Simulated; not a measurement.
**TaO3: a frozen normal mode**

The task, for TaO3: trace the energy along mode 10.

Computed with an electronic-structure code (DFT PBEsol, scalar-relativistic, plane waves, PAW, unless a step's input says otherwise).

4 further runs of the same task are left out: 2 that didn't finish, 2 set aside as unsound or not needed. Runs told in other sessions of the task aren't counted.

## (1) The structure to begin with

It takes space group Pm-3m (No. 221, cubic). Conventional cell: a = 3.923 Å, b = 3.923 Å, c = 3.923 Å, α = 90.00°, β = 90.00°, γ = 90.00°. Around Ta (site symmetry m-3m) lie 6 O at 1.96 Å. O (site symmetry 4/mmm) has 2 Ta at 1.96 Å in its first shell of neighbours.

As a file:

```cif
data_structure
_symmetry_space_group_name_H-M 'P 1'
_symmetry_Int_Tables_number 1
_cell_length_a 3.9232
_cell_length_b 3.9232
_cell_length_c 3.9232
_cell_angle_alpha 90.000
_cell_angle_beta 90.000
_cell_angle_gamma 90.000
_cell_volume 60.39
loop_
_atom_site_label
_atom_site_type_symbol
_atom_site_fract_x
_atom_site_fract_y
_atom_site_fract_z
_atom_site_occupancy
Ta1 Ta 0.50000 0.50000 0.50000 1
O1 O 0.00000 0.50000 0.50000 1
O2 O 0.50000 0.50000 0.00000 1
O3 O 0.50000 0.00000 0.50000 1
```

It goes back to an entry of the Materials Project, which need not be the stable form.

This cell was relaxed beforehand with the same method: volume 15.10 Å³/atom, gap on the mesh none (metal), site moments up to 0.2 μB.

## (2) Zero of energy

The reference gives a free energy of -11490.4023 eV, pressure 0.34 GPa, largest force 0.000 eV/Å and gap on the mesh none (metal). It was computed beforehand with the settings of the runs below.

## (3) The scan: a frozen normal mode

Mode 10 of the phonon run on this cell, counted from the lowest, is frozen in: each atom moves by x times its row below, so x is the largest displacement.

```
atom     ux     uy      uz
 Ta1  0.000  0.000   0.039
  O2  0.000  0.000   0.280
  O3  0.000  0.000  -1.000
  O4  0.000  0.000   0.280
```

## (4) x = -0.200 Å

File input.yaml:

```yaml
crystal:
  lattice:
    - [3.9232468859, 0.0, 0.0]
    - [0.0, 3.9232468859, 0.0]
    - [0.0, 0.0, 3.9232468859]
  atoms:
    - { symbol: Ta, position: [0.5, 0.5, 0.4980167496] }
    - { symbol: O, position: [0.0, 0.5, 0.485726139], spin: 0.2 }
    - { symbol: O, position: [0.5, 0.5, 0.0509781836], spin: 0.2 }
    - { symbol: O, position: [0.5, 0.0, 0.485726139], spin: 0.2 }
basis:
  ecutwfc: 420
kpoints:
  mp_grid: { grid: [12, 12, 12] }
hamiltonian:
  xc: pbesol
scf:
  occupations: { method: gaussian, width: 0.15 }
output:
  forces: true
  stress: true
  eigenvalues: true
  populations: true
magnetization:
  spin_polarized: true
```

Command:

```sh
> dft run input.yaml --threads 2 --pin off --max-ram 5120MiB --backend cpu --events-out ev --progress --plain --runs-dir out
```

Standard output (excerpt; [...] marks lines left out):

```text
Warning: RAYON_NUM_THREADS=2 ignored (pool sized by the plan → 2); use --threads N
[...]
Pseudopotentials: kind: paw
Pseudopotential: Ta, paw, valence charge 13, recommended cutoff 420 eV (normal), Ta.paw
Pseudopotential: O, paw, valence charge 6, recommended cutoff 420 eV (normal), O.paw
Functional definition: PBEsol
[...]
Crystal: 4 atoms, lattice volume = 60.386 Å³
Basis set: ecut = 420 eV, 1189 PW (Γ), exchange–correlation on 54×54×54 points (8 copies of the dense FFT grid, shifted against one another)
Bands: 20, of which v1, the nominal top of the filled ones, is band 16 counted from 1 (15 counted from 0)
Symmetry: 8 space group operations
Space group: P4mm (ITA 99), of the structure as read, at distance tolerance 3.9e-5 Å
Magnetic group: BNS 99.163 (UNI 823), of the structure as read, at distance tolerance 3.9e-5 Å
k-points: 196 of 1728 (time reversal used)
[...]
Starting moments: Σ|m| = 0.6 μB on 3 of 4 sites
[...]
SCF iter   1: F=—  HF=-11485.428716 eV  |F-HF|=—  |Δ(HF+E_count)|=         —  Δρ=3.69e-2 (↑3.69e-2 ↓3.69e-2)  dr2=3.37e0  dr2_m=3.27e-2  M=0.190 μB ∫|m|=0.260 μB  β_m=0.30  ethr=3.10e-3  ⟨swp⟩=5.1  Hψ=37483  notcnv=0
[...]
spin=Collinear: Kerker preconditioning applied to the charge; magnetization (m = ρ↑ − ρ↓) channel mixes plain (no charge-response kernel on spin).
[...]
SCF converged after 14 iterations
Magnetization: 0.9147 μB (15.9574 up, 15.0426 down)
Absolute magnetization: 1.0901 μB (∫|ρ↑−ρ↓|, with the PAW one-centre terms)
Spin contamination: 0.0057 ħ² per cell (⟨S²⟩ above its minimum at these occupations)
Per-site moments (μB) at R_I (Å): [(-0.027112425328394515, 0.7234600980488894), (0.31279578820615767, 0.8094140981980753), (0.2442355255145581, 0.7234600980488894), (0.3127957882061575, 0.8094140981980753)]
Free energy (F): -11489.921580 eV
[...]
E sigma→0 (E₀):  -11489.909308 eV
Entropy (-TS):   -0.024544 eV (-6.136 meV/atom)
Fermi energy:    4.222721 eV
[...]
--- Forces (eV/Å), atoms counted from 1 ---
  atom   1  Ta    -0.00000000     0.00000000     2.98760813
  atom   2  O      0.00000000     0.00000000     0.93576259
  atom   3  O     -0.00000000     0.00000000    -4.85907996
  atom   4  O     -0.00000000     0.00000000     0.93576259
[...]
--- Stress (GPa, compression-positive) ---
        2.829204       0.000000      -0.000000
        0.000000       2.829204       0.000000
       -0.000000       0.000000      16.143539
  P = ⅓ Tr σ = 7.2673 GPa (72.673 kbar)
--- Band table (eV; the first three rows and the last of 392) ---
  k-point 0 ↑: bands = ["-62.3695", "-29.2433", "-28.9708", "-28.9708", "-13.3272", "-12.6771", "-12.6406", "1.6741", "1.6741", "1.9583", "3.0139", "3.0139", "3.2438", "3.3956", "3.5871", "3.5871", "7.3870", "7.7500", "7.7500", "10.9837"]
[...]
--- Löwdin populations: 4 sites ---
  site symbol       q [e]    m [muB]
     0     Ta     11.2957    -0.1202
     1      O      6.5405     0.3680
     2      O      6.4886     0.3050
     3      O      6.5405     0.3680
  spilling = 0.004349 (of n_electrons = 31.000000)
```

It took 46 s on 2 threads of Arm Neoverse V2, shared host; peak memory 0.69 GiB.

Per atom:

```
atom  moment in the atom's sphere (μB)  Löwdin electrons
 Ta1                             -0.03             11.30
  O2                              0.31              6.54
  O3                              0.24              6.49
  O4                              0.31              6.54
```

## (5) Variant: mixing.algorithm broyden, mixing.beta 0.9

input.yaml: that of step 4 with these lines changed.

```diff
@@ -18,7 +18,7 @@
   occupations: { method: gaussian, width: 0.15 }
+  mixing: { algorithm: broyden, beta: 0.9 }
 output:
   forces: true
+  eigenvalues: true
   stress: true
-  eigenvalues: true
-  populations: true
 magnetization:
```

Command:

```sh
> dft run input.yaml --threads 2 --pin off --max-ram 5120MiB --backend cpu --events-out ev --progress --plain --runs-dir out
```

Standard output:

```text
Warning: RAYON_NUM_THREADS=2 ignored (pool sized by the plan → 2); use --threads N
Engine: dft, aarch64-unknown-linux-gnu
[... 4 set-up lines as earlier in the session ...]
  exchange = pbesol_x
  correlation = pbesol_c
Crystal: 4 atoms, lattice volume = 60.386 Å³
Basis set: ecut = 420 eV, 1189 PW (Γ), exchange–correlation on 54×54×54 points (8 copies of the dense FFT grid, shifted against one another)
Bands: 20, of which v1, the nominal top of the filled ones, is band 16 counted from 1 (15 counted from 0)
[... 2 set-up lines as earlier in the session ...]
Magnetic group: BNS 99.163 (UNI 823), of the structure as read, at distance tolerance 3.9e-5 Å
k-points: 196 of 1728 (time reversal used)
Non-local potential: Ta, projectors of the file, l = 0: 3, l = 1: 2, l = 2: 2, l = 3: 1
Non-local potential: O, projectors of the file, l = 0: 2, l = 1: 2, l = 2: 1
PAW form: soft (Blöchl's): semilocal exchange-correlation on the pseudo side does not see the compensation charge
PAW frozen core: Ta, regenerated for the run's functional, and the local potential with it (the file was generated under x = pbe(κ = 0.804, μ = 0.2195149727645171), c = pbe(β = 0.06672455060314922))
PAW frozen core: O, regenerated for the run's functional, and the local potential with it (the file was generated under x = pbe(κ = 0.804, μ = 0.2195149727645171), c = pbe(β = 0.06672455060314922))
PAW one-centre angular grid: Ta, 590 points (default); XC on 64 Gauss nodes
PAW one-centre angular grid: O, 110 points (default); XC on 64 Gauss nodes
Initial density: superposition of atomic densities (chi_scale 0.1, normalization cell, long waves kept (reshape's long-wave potential 0.00 eV rms))
Starting moments: Σ|m| = 0.6 μB on 3 of 4 sites
Initial wavefunctions: pseudopotential atomic-orbital guess
Functional: x = pbesol(κ = 0.804, μ = 0.12345679012345678), c = pbesol(β = 0.046)
SCF iter   1: F=—  HF=-11485.428716 eV  |F-HF|=—  |Δ(HF+E_count)|=         —  Δρ=3.69e-2 (↑3.69e-2 ↓3.69e-2)  dr2=3.37e0  dr2_m=3.27e-2  M=0.190 μB ∫|m|=0.260 μB  β_m=1.00  ethr=3.10e-3  ⟨swp⟩=5.1  Hψ=37483  notcnv=0
Mixer restart at iter 1: flushing history
preconditioner: auto → Kerker (q_TF=auto, 2.441 Å⁻¹)  [metal: Δε(μ)=0.008 eV  Ē_g=11.135 eV  σ=0.150 eV  W_gap=0.03  n_scr=18 (ndim 8)  ℏωp=22.9 eV  f_vac=0.126  D(μ)=2.48/eV (n_scr^D=18)]
spin=Collinear: Kerker preconditioning applied to the charge; magnetization (m = ρ↑ − ρ↓) channel mixes plain (no charge-response kernel on spin).
SCF iter   2: F=—  HF=-11488.890199 eV  |F-HF|=—  |Δ(HF+E_count)|=    3.46e0  Δρ=2.71e-2 (↑2.65e-2 ↓2.71e-2)  dr2=1.71e0  dr2_m=1.91e-4  M=0.204 μB ∫|m|=0.247 μB  β_m=1.00  ethr=3.10e-3  ⟨swp⟩=3.0  Hψ=19706  notcnv=0  κ⁻¹=1.0e0(r=1)
SCF iter   3: F=—  HF=-11489.857406 eV  |F-HF|=—  |Δ(HF+E_count)|=   9.67e-1  Δρ=8.96e-3 (↑8.96e-3 ↓8.49e-3)  dr2=1.79e-1  dr2_m=1.51e-4  M=0.224 μB ∫|m|=0.266 μB  β_m=1.00  ethr=3.10e-3  ⟨swp⟩=2.3  Hψ=14464  notcnv=0  κ⁻¹=6.5e-2(r=2)
SCF iter   4: F=—  HF=-11489.894745 eV  |F-HF|=—  |Δ(HF+E_count)|=   3.73e-2  Δρ=4.75e-3 (↑4.75e-3 ↓2.42e-3)  dr2=3.78e-2  dr2_m=2.69e-3  M=0.307 μB ∫|m|=0.353 μB  β_m=1.00  ethr=5.76e-4  ⟨swp⟩=2.1  Hψ=12254  notcnv=0  κ⁻¹=6.7e-3(r=3)
SCF iter   5: F=—  HF=-11489.904783 eV  |F-HF|=—  |Δ(HF+E_count)|=   1.00e-2  Δρ=5.02e-3 (↑3.13e-3 ↓5.02e-3)  dr2=9.46e-3  dr2_m=8.29e-3  M=0.474 μB ∫|m|=0.541 μB  β_m=1.00  ethr=1.22e-4  ⟨swp⟩=2.0  Hψ=12773  notcnv=0  κ⁻¹=2.4e-4(r=4)
SCF iter   6: F=—  HF=-11489.916877 eV  |F-HF|=—  |Δ(HF+E_count)|=   1.21e-2  Δρ=4.97e-3 (↑4.97e-3 ↓4.84e-3)  dr2=2.28e-3  dr2_m=1.31e-2  M=0.664 μB ∫|m|=0.760 μB  β_m=1.00  ethr=3.05e-5  ⟨swp⟩=2.1  Hψ=12148  notcnv=0  κ⁻¹=5.1e-5(r=5)
SCF iter   7: F=—  HF=-11489.911534 eV  |F-HF|=—  |Δ(HF+E_count)|=   5.34e-3  Δρ=4.13e-3 (↑4.13e-3 ↓3.63e-3)  dr2=3.12e-3  dr2_m=8.10e-3  M=0.480 μB ∫|m|=0.549 μB  β_m=1.00  ethr=7.34e-6  ⟨swp⟩=2.0  Hψ=12450  notcnv=0  κ⁻¹=1.9e-5(r=6)
SCF iter   8: F=—  HF=-11489.910848 eV  |F-HF|=—  |Δ(HF+E_count)|=   6.86e-4  Δρ=8.90e-4 (↑6.80e-4 ↓8.90e-4)  dr2=8.47e-4  dr2_m=7.25e-5  M=-0.086 μB ∫|m|=0.101 μB  β_m=1.00  ethr=7.34e-6  ⟨swp⟩=3.3  Hψ=18295  notcnv=0  κ⁻¹=5.5e-6(r=7)
SCF iter   9: F=—  HF=-11489.912585 eV  |F-HF|=—  |Δ(HF+E_count)|=   1.74e-3  Δρ=2.25e-4 (↑2.25e-4 ↓1.93e-4)  dr2=7.11e-5  dr2_m=3.50e-6  M=-0.016 μB ∫|m|=0.019 μB  β_m=1.00  ethr=2.73e-6  ⟨swp⟩=2.0  Hψ=14399  notcnv=0  κ⁻¹=4.9e-6(r=8)
SCF iter  10: F=—  HF=-11489.912792 eV  |F-HF|=—  |Δ(HF+E_count)|=   2.07e-4  Δρ=9.19e-5 (↑7.52e-5 ↓9.19e-5)  dr2=1.13e-5  dr2_m=9.25e-8  M=0.003 μB ∫|m|=0.003 μB  β_m=1.00  ethr=2.29e-7  ⟨swp⟩=2.0  Hψ=11874  notcnv=0  κ⁻¹=1.0e-5(r=8)
SCF iter  11: F=—  HF=-11489.912819 eV  |F-HF|=—  |Δ(HF+E_count)|=   2.76e-5  Δρ=2.96e-5 (↑2.96e-5 ↓2.24e-5)  dr2=1.30e-6  dr2_m=4.42e-8  M=0.002 μB ∫|m|=0.003 μB  β_m=1.00  ethr=3.65e-8  ⟨swp⟩=2.0  Hψ=12210  notcnv=0  κ⁻¹=5.3e-5(r=8)
SCF iter  12: F=—  HF=-11489.912825 eV  |F-HF|=—  |Δ(HF+E_count)|=   5.13e-6  Δρ=2.17e-5 (↑2.17e-5 ↓1.53e-5)  dr2=1.76e-7  dr2_m=1.52e-7  M=0.004 μB ∫|m|=0.005 μB  β_m=1.00  ethr=4.21e-9  ⟨swp⟩=2.0  Hψ=12230  notcnv=0  κ⁻¹=1.4e-1(r=7)
SCF iter  13: F=—  HF=-11489.912825 eV  |F-HF|=—  |Δ(HF+E_count)|=   5.62e-7  Δρ=3.14e-5 (↑3.14e-5 ↓2.92e-5)  dr2=5.23e-8  dr2_m=4.96e-7  M=0.006 μB ∫|m|=0.007 μB  β_m=1.00  ethr=5.69e-10  ⟨swp⟩=2.0  Hψ=12409  notcnv=0  κ⁻¹=9.1e-2(r=7)
SCF iter  14: F=—  HF=-11489.912826 eV  |F-HF|=—  |Δ(HF+E_count)|=   8.65e-7  Δρ=5.18e-5 (↑4.87e-5 ↓5.18e-5)  dr2=1.34e-8  dr2_m=1.39e-6  M=0.011 μB ∫|m|=0.012 μB  β_m=1.00  ethr=1.69e-10  ⟨swp⟩=3.1  Hψ=17339  notcnv=0  κ⁻¹=3.9e-2(r=7)
SCF iter  15: F=—  HF=-11489.912828 eV  |F-HF|=—  |Δ(HF+E_count)|=   2.38e-6  Δρ=9.05e-5 (↑8.17e-5 ↓9.05e-5)  dr2=7.55e-8  dr2_m=4.09e-6  M=0.018 μB ∫|m|=0.021 μB  β_m=1.00  ethr=4.31e-11  ⟨swp⟩=4.2  Hψ=21570  notcnv=0  κ⁻¹=6.0e-2(r=7)
SCF iter  16: F=—  HF=-11489.912839 eV  |F-HF|=—  |Δ(HF+E_count)|=   1.06e-5  Δρ=1.78e-4 (↑1.68e-4 ↓1.78e-4)  dr2=5.41e-7  dr2_m=1.64e-5  M=0.036 μB ∫|m|=0.042 μB  β_m=1.00  ethr=4.31e-11  ⟨swp⟩=4.0  Hψ=23357  notcnv=0  κ⁻¹=6.5e-2(r=7)
SCF iter  17: F=—  HF=-11489.912888 eV  |F-HF|=—  |Δ(HF+E_count)|=   4.87e-5  Δρ=3.57e-4 (↑3.57e-4 ↓3.52e-4)  dr2=3.27e-7  dr2_m=6.96e-5  M=0.073 μB ∫|m|=0.084 μB  β_m=1.00  ethr=4.31e-11  ⟨swp⟩=5.1  Hψ=27106  notcnv=0  κ⁻¹=6.6e-2(r=7)
SCF iter  18: F=—  HF=-11489.913102 eV  |F-HF|=—  |Δ(HF+E_count)|=   2.14e-4  Δρ=7.78e-4 (↑7.78e-4 ↓7.69e-4)  dr2=8.28e-7  dr2_m=3.31e-4  M=0.147 μB ∫|m|=0.171 μB  β_m=1.00  ethr=4.31e-11  ⟨swp⟩=5.1  Hψ=28816  notcnv=0  κ⁻¹=1.2e-2(r=7)
SCF iter  19: F=—  HF=-11489.914284 eV  |F-HF|=—  |Δ(HF+E_count)|=   1.18e-3  Δρ=1.96e-3 (↑1.96e-3 ↓1.92e-3)  dr2=5.79e-6  dr2_m=2.08e-3  M=0.307 μB ∫|m|=0.354 μB  β_m=1.00  ethr=4.31e-11  ⟨swp⟩=6.0  Hψ=32584  notcnv=0  κ⁻¹=2.5e-3(r=7)
SCF iter  20: F=—  HF=-11489.920946 eV  |F-HF|=—  |Δ(HF+E_count)|=   6.66e-3  Δρ=4.90e-3 (↑4.90e-3 ↓4.51e-3)  dr2=1.18e-4  dr2_m=1.22e-2  M=0.642 μB ∫|m|=0.735 μB  β_m=1.00  ethr=4.31e-11  ⟨swp⟩=6.1  Hψ=33993  notcnv=0  κ⁻¹=3.0e-6(r=7)
SCF iter  21: F=—  HF=-11489.921551 eV  |F-HF|=—  |Δ(HF+E_count)|=   6.05e-4  Δρ=1.34e-3 (↑1.34e-3 ↓1.03e-3)  dr2=5.86e-4  dr2_m=5.16e-4  M=0.927 μB ∫|m|=1.102 μB  β_m=1.00  ethr=4.31e-11  ⟨swp⟩=7.1  Hψ=37938  notcnv=0
Mixer restart at iter 21: flushing history
SCF iter  22: F=—  HF=-11489.921554 eV  |F-HF|=—  |Δ(HF+E_count)|=   2.64e-6  Δρ=4.86e-4 (↑4.86e-4 ↓3.28e-4)  dr2=1.42e-4  dr2_m=4.48e-5  M=0.918 μB ∫|m|=1.095 μB  β_m=1.00  ethr=4.31e-11  ⟨swp⟩=5.5  Hψ=31256  notcnv=0  κ⁻¹=1.0e0(r=1)
SCF iter  23: F=—  HF=-11489.921578 eV  |F-HF|=—  |Δ(HF+E_count)|=   2.41e-5  Δρ=1.65e-4 (↑1.25e-4 ↓1.65e-4)  dr2=2.55e-5  dr2_m=6.31e-6  M=0.916 μB ∫|m|=1.092 μB  β_m=1.00  ethr=4.31e-11  ⟨swp⟩=5.0  Hψ=28064  notcnv=0  κ⁻¹=1.1e-1(r=2)
SCF iter  24: F=—  HF=-11489.921576 eV  |F-HF|=—  |Δ(HF+E_count)|=   1.77e-6  Δρ=3.71e-5 (↑3.04e-5 ↓3.71e-5)  dr2=3.71e-6  dr2_m=2.63e-7  M=0.915 μB ∫|m|=1.091 μB  β_m=1.00  ethr=4.31e-11  ⟨swp⟩=4.2  Hψ=22841  notcnv=0  κ⁻¹=3.2e-3(r=3)
SCF iter  25: F=—  HF=-11489.921579 eV  |F-HF|=—  |Δ(HF+E_count)|=   2.52e-6  Δρ=1.17e-5 (↑1.17e-5 ↓1.13e-5)  dr2=6.89e-7  dr2_m=5.35e-9  M=0.915 μB ∫|m|=1.090 μB  β_m=1.00  ethr=4.31e-11  ⟨swp⟩=3.0  Hψ=18365  notcnv=0  κ⁻¹=3.6e-4(r=4)
SCF iter  26: F=—  HF=-11489.921580 eV  |F-HF|=—  |Δ(HF+E_count)|=   1.21e-6  Δρ=6.09e-6 (↑4.79e-6 ↓6.09e-6)  dr2=6.76e-8  dr2_m=4.54e-9  M=0.915 μB ∫|m|=1.090 μB  β_m=1.00  ethr=4.31e-11  ⟨swp⟩=3.0  Hψ=16816  notcnv=0  κ⁻¹=9.2e-5(r=5)
SCF iter  27: F=-11489.921580 eV  HF=-11489.921580 eV  |F-HF|=5.78e-8  |Δ(HF+E_count)|=   2.29e-7  Δρ=2.37e-6 (↑2.37e-6 ↓1.89e-6)  dr2=1.45e-8  dr2_m=3.74e-10  M=0.915 μB ∫|m|=1.090 μB  ethr=4.31e-11  ⟨swp⟩=2.3  Hψ=28050  notcnv=0
SCF 1 converged in 27 iterations: F = -11489.921580 eV  dr2 = 1.45e-8
at 9 of the mixer's solves, the last at iteration 20, it left a direction of its history that read negative out of its fit and stepped the other way along it
this state was not tested for a lower state beside it, because the mixer in use, unlike msr1, does not test its closes by its own steps (another_mixer; see scf.mixing.algorithm and scf.lower_state_search)
SCF converged after 27 iterations
Magnetization: 0.9147 μB (15.9574 up, 15.0426 down)
Absolute magnetization: 1.0901 μB (∫|ρ↑−ρ↓|, with the PAW one-centre terms)
Spin contamination: 0.0057 ħ² per cell (⟨S²⟩ above its minimum at these occupations)
Per-site moments (μB) at R_I (Å): [(-0.027111348653489745, 0.7234600980488894), (0.31279397888840405, 0.8094140981980753), (0.24421843079329117, 0.7234600980488894), (0.3127939788884037, 0.8094140981980753)]
Free energy (F): -11489.921580 eV
Harris-Foulkes:  -11489.921580 eV  (|F-HF|=5.78e-8)
Internal energy: -11489.897035 eV  (E = F + TS)
E sigma→0 (E₀):  -11489.909308 eV
Entropy (-TS):   -0.024545 eV (-6.136 meV/atom)
Fermi energy:    4.222624 eV
--- Per-component energies (eV) ---
  E_band       = -340.824543
  E_kinetic    = 884.473967
  E_local      = -2591.494350  (includes V_loc(G=0)·N_el)
  E_nonlocal   = 164.206128
  E_hartree    = 951.946531
  E_xc         = -431.720804
  E_vxc        = -478.990188  (∫ρ·V_xc dr)
  E_paw        = -8730.201040  (= ΣΔE_a)
  E_vpaw       = -222.918620  (= ΣTr[D̂ρ^β])
  E_aug_tail   = 0.007346  (compensation charges beyond the density's cutoff)
  E_ewald      = -1737.434324
  E_core_change = 0.319510  (= ΣΔE_core)
  E_smearing   = -0.024545  (= −TS)
  E_closure    = -0.000000  (closes the sum)
  Σ components = -11489.921580   (vs F -11489.921580, Δ=0.00e0)
--- Forces (eV/Å), atoms counted from 1 ---
  atom   1  Ta    -0.00000000     0.00000000     2.98746881
  atom   2  O      0.00000000     0.00000000     0.93576279
  atom   3  O     -0.00000000     0.00000000    -4.85902473
  atom   4  O     -0.00000000     0.00000000     0.93576279
  max |Σ_I F_I| component: 3.03e-5 eV/Å
--- Stress (GPa, compression-positive) ---
        2.829896       0.000000      -0.000000
        0.000000       2.829896       0.000000
       -0.000000       0.000000      16.142537
  P = ⅓ Tr σ = 7.2674 GPa (72.674 kbar)
--- Band table (eV; the first three rows and the last of 392) ---
  k-point 0 ↑: bands = ["-62.3696", "-29.2434", "-28.9709", "-28.9709", "-13.3273", "-12.6772", "-12.6407", "1.6740", "1.6740", "1.9582", "3.0138", "3.0138", "3.2438", "3.3954", "3.5871", "3.5871", "7.3869", "7.7498", "7.7498", "10.9831"]
  k-point 1 ↑: bands = ["-62.3696", "-29.2511", "-28.9706", "-28.9706", "-13.2952", "-12.6395", "-12.6336", "1.6574", "1.6574", "1.8139", "2.9475", "2.9475", "3.1860", "3.2272", "3.5736", "3.5736", "7.3915", "7.9275", "7.9275", "11.1044"]
  k-point 2 ↑: bands = ["-62.3695", "-29.2718", "-28.9697", "-28.9697", "-13.2240", "-12.6364", "-12.4910", "1.3169", "1.6056", "1.6056", "2.7846", "2.7846", "2.7972", "3.1833", "3.5530", "3.5530", "7.4042", "8.3949", "8.3949", "11.4188"]
  k-point 195 ↓: bands = ["-62.4042", "-29.3805", "-29.1208", "-29.1208", "-11.1218", "-10.9585", "-10.9585", "-1.0685", "-0.9472", "-0.7331", "0.1542", "0.1542", "0.3843", "4.8571", "4.8571", "4.9473", "11.7204", "11.8552", "11.8552", "13.7529"]
```

It took 76 s on 2 threads of Arm Neoverse V2, shared host; peak memory 0.69 GiB.

```
    run     ending  energy change  pressure (GPa)  gap (eV)  abs. moment (μB)  force (eV/Å)  cycles  time
 step 4  converged              0             7.3      0.00              1.09          4.86      14  46 s
variant  converged   0.0 meV/atom             7.3      0.00              1.09          4.86      27  76 s
```

Same state: the changed mixing leaves the energy within 0.5 meV/atom. Cost: 27 SCF cycles against 14, 76 s against 46 s.

## (6) At x = 0.150 Å

File input.yaml:

```yaml
crystal:
  lattice:
    - [3.9232468859, 0.0, 0.0]
    - [0.0, 3.9232468859, 0.0]
    - [0.0, 0.0, 3.9232468859]
  atoms:
    - { symbol: Ta, position: [0.5, 0.5, 0.5014874378] }
    - { symbol: O, position: [0.0, 0.5, 0.5107053957], spin: 0.2 }
    - { symbol: O, position: [0.5, 0.5, -0.0382336377], spin: 0.2 }
    - { symbol: O, position: [0.5, 0.0, 0.5107053957], spin: 0.2 }
basis:
  ecutwfc: 420
kpoints:
  mp_grid: { grid: [12, 12, 12] }
hamiltonian:
  xc: pbesol
scf:
  occupations: { method: gaussian, width: 0.15 }
output:
  forces: true
  stress: true
  eigenvalues: true
  populations: true
magnetization:
  spin_polarized: true
```

Command:

```sh
> dft run input.yaml --threads 2 --pin off --max-ram 5120MiB --backend cpu --events-out ev --progress --plain --runs-dir out
```

Standard output (excerpt; [...] marks lines left out):

```text
Warning: RAYON_NUM_THREADS=2 ignored (pool sized by the plan → 2); use --threads N
[...]
[... 4 set-up lines as earlier in the session ...]
[...]
Crystal: 4 atoms, lattice volume = 60.386 Å³
Basis set: ecut = 420 eV, 1189 PW (Γ), exchange–correlation on 54×54×54 points (8 copies of the dense FFT grid, shifted against one another)
Bands: 20, of which v1, the nominal top of the filled ones, is band 16 counted from 1 (15 counted from 0)
[... 2 set-up lines as earlier in the session ...]
Magnetic group: BNS 99.163 (UNI 823), of the structure as read, at distance tolerance 3.9e-5 Å
k-points: 196 of 1728 (time reversal used)
[...]
Fermi energy:    4.207124 eV
[...]
--- Forces (eV/Å), atoms counted from 1 ---
  atom   1  Ta     0.00000000     0.00000000    -1.76463054
  atom   2  O     -0.00000000     0.00000000    -0.71726652
  atom   3  O      0.00000000     0.00000000     3.19917395
  atom   4  O      0.00000000     0.00000000    -0.71726652
[...]
--- Stress (GPa, compression-positive) ---
        1.756885       0.000000      -0.000000
        0.000000       1.756885       0.000000
       -0.000000       0.000000       9.015961
  P = ⅓ Tr σ = 4.1766 GPa (41.766 kbar)
--- Band table (eV; the first three rows and the last of 392) ---
  k-point 0 ↑: bands = ["-62.4745", "-29.2142", "-29.0682", "-29.0682", "-13.3557", "-12.6905", "-12.6657", "1.7515", "1.7515", "1.9025", "3.0927", "3.0927", "3.2312", "3.4636", "3.5682", "3.5682", "7.3273", "7.5371", "7.5371", "11.0137"]
[...]
--- Löwdin populations: 4 sites ---
  site symbol       q [e]    m [muB]
     0     Ta     11.2841    -0.1216
     1      O      6.5376     0.3557
     2      O      6.5080     0.3193
     3      O      6.5376     0.3557
  spilling = 0.004282 (of n_electrons = 31.000000)
```

Run time: 53 s. Hardware: 2 threads of Arm Neoverse V2, shared host; peak memory 0.69 GiB.

[end of part 1 of 2]
